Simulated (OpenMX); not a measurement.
## LiRh in OpenMX: convergence with ElectronicTemperature

Crystal: LiRh.

```
CELL_PARAMETERS angstrom
2.65230 0.00000 0.00000
-1.32615 2.29696 0.00000
0.00000 0.00000 4.32660
ATOMIC_POSITIONS crystal
Rh 0.64939 0.30210 0.96770
Li 0.00189 0.02558 0.55612
```

The cell comes from a database or a generator and needn't be the stable form of this composition.

The cell isn't the ideal one: atoms moved at random, drawn with an rms of 0.15 Å.

| Property | Result |
| --- | --- |
| Program | OpenMX 3.8.5 |
| Task | convergence study |
| Functional | PBE |
| Potentials or basis | OpenMX 2013 PBE set, Rh7.0-s3p2d1, Li8.0-s3p1, grid cutoff 400 Ry |
| k mesh | 9 × 9 × 5 |
| Occupations | fermi-dirac, width 0.25852 eV |
| Spin | no spin polarisation |

These are the settings of the first run; the series varies ElectronicTemperature, with any setting tied to it.

Hardware: 1 thread of Intel(R) Xeon(R) 6975P-C (Granite Rapids) (shared host).

| ElectronicTemperature | energy less the tightest run, at zero smearing (meV/atom) | pressure (GPa) | largest force (eV/Å) | SCF cycles | CPU time (s) | peak memory (GiB) |
| --- | --- | --- | --- | --- | --- | --- |
| 3000 K | -5.29 | 15.26 | 2.427 | 18 | 79 | 0.77 |
| 2000 K | -3.08 | 14.49 | 2.423 | 15 | 75 | 0.77 |
| 1200 K | -2.23 | 14.02 | 2.417 | 18 | 79 | 0.77 |
| 800 K | -1.77 | 13.87 | 2.415 | 17 | 78 | 0.77 |
| 500 K | -1.12 | 13.81 | 2.414 | 18 | 79 | 0.77 |
| 300 K | -0.45 | 13.79 | 2.414 | 19 | 81 | 0.77 |
| 150 K | -0.06 | 13.78 | 2.413 | 17 | 78 | 0.77 |
| 75 K | 0.00 | 13.77 | 2.412 | 20 | 81 | 0.77 |

Against the tightest run, the energy stays within 1 meV/atom from 300 K on; the pressure stays within 0.1 GPa from 500 K on; the largest force stays within 0.005 eV/Å from 1200 K on. The tightest run that finished is the yardstick and may itself not be fully converged.

Caveat, for the tightest run too: the basis of atomic orbitals isn't converged, which shifts pressures, moduli and gaps.
